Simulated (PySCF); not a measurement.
# Te⁺ (quartet): changing the method, part 3 of 3

PySCF 2.14.0; each run moves one setting of the base script, with the edits that it forces. Earlier steps stand in the parts before.

## 5. RKS

Variant 3 changes SCF type: ROKS → RKS.

The input, input.py:

```python
from pyscf import gto, dft

mol = gto.M(
    atom='Te 0 0 0',
    basis='jorge-dzp',
    charge=1,
    spin=3,
    symmetry=True,
    verbose=4,
)
mf = dft.RKS(mol, xc='blyp')
mf.kernel()
mf.dip_moment()
print('orbital energies (hartree):', mf.mo_energy[..., max(0, mol.nelec[1]-3):mol.nelec[0]+3].round(4))
```

Command:

```bash
> python input.py
```

Standard output:

```text
PySCF version 2.14.0

[INPUT] verbose = 4
[INPUT] num. atoms = 1
[INPUT] num. electrons = 51
[INPUT] charge = 1
[INPUT] spin (= nelec alpha-beta = 2S) = 3
[INPUT] symmetry True subgroup None
[INPUT] Mole.unit = angstrom
[INPUT] Symbol           X                Y                Z      unit          X                Y                Z       unit  Magmom
[INPUT]  1 Te     0.000000000000   0.000000000000   0.000000000000 AA    0.000000000000   0.000000000000   0.000000000000 Bohr   0.0

nuclear repulsion = 0
point group symmetry = SO3
symmetry origin: [0. 0. 0.]
symmetry axis x: [1. 0. 0.]
symmetry axis y: [0. 1. 0.]
symmetry axis z: [0. 0. 1.]
num. orbitals of irrep s+0 = 8
num. orbitals of irrep p-1 = 6
num. orbitals of irrep p+0 = 6
num. orbitals of irrep p+1 = 6
num. orbitals of irrep d-2 = 3
num. orbitals of irrep d-1 = 3
num. orbitals of irrep d+0 = 3
num. orbitals of irrep d+1 = 3
num. orbitals of irrep d+2 = 3
num. orbitals of irrep f-3 = 1
num. orbitals of irrep f-2 = 1
num. orbitals of irrep f-1 = 1
num. orbitals of irrep f+0 = 1
num. orbitals of irrep f+1 = 1
num. orbitals of irrep f+2 = 1
num. orbitals of irrep f+3 = 1
number of shells = 18
number of NR pGTOs = 111
number of NR cGTOs = 48
basis = jorge-dzp
ecp = {}

******** <class 'pyscf.dft.rks_symm.SymAdaptedROKS'> ********
method = SymAdaptedROKS
initial guess = minao
damping factor = 0
level_shift factor = 0
DIIS = <class 'pyscf.scf.diis.CDIIS'>
diis_start_cycle = 1
diis_space = 8
diis_damp = 0
SCF conv_tol = 1e-09
SCF conv_tol_grad = None
SCF max_cycles = 50
direct_scf = True
direct_scf_tol = 1e-13
num. doubly occ = 24  num. singly occ = 3
XC library pyscf.dft.libxc version 7.0.0
    S. Lehtola, C. Steigemann, M. J.T. Oliveira, and M. A.L. Marques.,  SoftwareX 7, 1–5 (2018)
XC functionals = blyp
    A. D. Becke.,  Phys. Rev. A 38, 3098 (1988)
    C. Lee, W. Yang, and R. G. Parr.,  Phys. Rev. B 37, 785 (1988)
    B. Miehlich, A. Savin, H. Stoll, and H. Preuss.,  Chem. Phys. Lett. 157, 200 (1989)
radial grids:
    Treutler-Ahlrichs [JCP 102, 346 (1995); DOI:10.1063/1.469408] (M4) radial grids

becke partition: Becke, JCP 88, 2547 (1988); DOI:10.1063/1.454033
pruning grids: <function nwchem_prune>
grids dens level: 3
symmetrized grids: True
atomic radii adjust function: <function treutler_atomic_radii_adjust>
small_rho_cutoff = 0
Freeze 0 electrons in irreps []
    51 free electrons in irreps s+0 p-1 p+0 p+1 d-2 d-1 d+0 d+1 d+2 f-3 f-2 f-1 f+0 f+1 f+2 f+3
Set gradient conv threshold to 3.16228e-05
tot grids = 21960
init E= -6569.65893555469
HOMO (p+0) = -0.427924612384157  LUMO (p+0) = 0.0209134510005988
cycle= 1 E= -6608.2267369295  delta_E= -38.6  |g|= 4.82  |ddm|= 2.97
HOMO (p+0) = -0.484108267308716  LUMO (p+1) = -0.0411043164581919
cycle= 2 E= -6608.26411384226  delta_E= -0.0374  |g|= 0.299  |ddm|= 0.482
HOMO (p+1) = -0.495740157956526  LUMO (p-1) = -0.0465374960709219
cycle= 3 E= -6608.264847671  delta_E= -0.000734  |g|= 0.0183  |ddm|= 0.129
HOMO (p+1) = -0.491963807063975  LUMO (p+0) = -0.0447963057247982
cycle= 4 E= -6608.26488295994  delta_E= -3.53e-05  |g|= 0.00601  |ddm|= 0.0402
HOMO (p+1) = -0.492787710419123  LUMO (p+0) = -0.045178604271225
cycle= 5 E= -6608.26488734255  delta_E= -4.38e-06  |g|= 5.98e-05  |ddm|= 0.00948
HOMO (p-1) = -0.492814499057758  LUMO (p+0) = -0.0451922259716682
cycle= 6 E= -6608.26488734362  delta_E= -1.08e-09  |g|= 3.4e-06  |ddm|= 0.000205
HOMO (p+1) = -0.492812383381384  LUMO (p+0) = -0.0451912197899844
cycle= 7 E= -6608.26488734363  delta_E= -3.64e-12  |g|= 5.3e-09  |ddm|= 1.41e-05
HOMO (p+1) = -0.492812380324263  LUMO (p+0) = -0.0451912206188751
Extra cycle  E= -6608.26488734364  delta_E= -1e-11  |g|= 2.61e-09  |ddm|= 1.93e-08
converged SCF energy = -6608.26488734364

WARN: System has nonzero charge 1; the dipole moment is origin-dependent.
Location of origin: [0. 0. 0.]

Dipole moment(X, Y, Z, Debye):  0.00000,  0.00000,  0.00000
orbital energies (hartree): [-1.7761 -1.7761 -0.8565 -0.4928 -0.4928 -0.4928 -0.0452 -0.0452 -0.0452]
```

Wall time 2.1 s (1 thread, shared host).

Outcome: E(SCF) = -6608.264887 Eh (no change), 7 cycles.

For an open shell PySCF turns the restricted class into the restricted open-shell one, so both scripts run the same method.

## 6. All runs together

The summary covers parts 1 to 3.

| run | E(SCF) (hartree) | from base (eV) | cycles | after the SCF |
| --- | --- | --- | --- | --- |
| base | -6608.264887 | 0 | 7 | n/a |
| revpbe | -6607.943507 | not comparable | 6 | n/a |
| CASSCF (ROHF) | -6605.748017 | not comparable | 6 | CASSCF correlation -0.055 eV |
| RKS | -6608.264887 | 0.0000 | 7 | n/a |

Wall time on 1 thread, shared host, start-up included: base 2.1 s; revpbe 2 s; CASSCF (ROHF) 2 s; RKS 2.1 s.

In words: With RKS the SCF ends at the base energy. Total energies of different functionals can't be compared with each other; differences within one functional can.
